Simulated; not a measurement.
# LiAl2O3: a trial structure relaxed, part 4 of 4

Where does this trial cell of LiAl2O3 go when cell and atoms are let free?

DFT PBE, scalar-relativistic, plane waves, PAW.

## (8) Results

This closing draws on all 4 parts. Changes of volume or cell count from the first structure of part 1.

```
                                                              quantity                                                                       value
                                symmetry at the end (tolerance 0.05 Å)                                                   space group R32 (No. 155)
                                                     conventional cell  a = 4.873 Å, b = 4.873 Å, c = 7.874 Å, α = 90.00°, β = 90.00°, γ = 120.00°
                                                                volume                                                                8.99 Å³/atom
energy over the elements (uncorrected; H, N, O, F and Cl as molecules)                                                               -1.86 eV/atom
                                                       gap on the mesh                                                                none (metal)
```

**Reading.** The space group R32 (No. 155) is kept, and the volume per atom grows by 49.9 % from the first guess. A negative formation energy is needed for stability but isn't enough; other structures and compounds were not set against it here. No finished test with a distortion of lower symmetry is shown, so the end may be a saddle point. A spin-polarised run here lost its starting moments, which speaks against magnetism, though one start doesn't rule it out. Other magnetic orders were not searched.

Run times: 6 of the runs behind this (inputs of 6 atoms) needed 4.7 s to 4.2 min of wall time each (median 32 s), on one thread of Intel Xeon at 2.5 GHz (Skylake/Cascade Lake). For example: PBE single point (3 runs), 4.7 to 25 s each; PBE cell relaxation (2 runs), 68 s to 4.2 min each. Launch command: `dft run input.yaml --threads 1 --pin off --max-ram 2560MiB --backend cpu --events-out ev --progress --plain --runs-dir out`. This isn't a like-for-like benchmark. The hosts were shared, and the program was a development build.
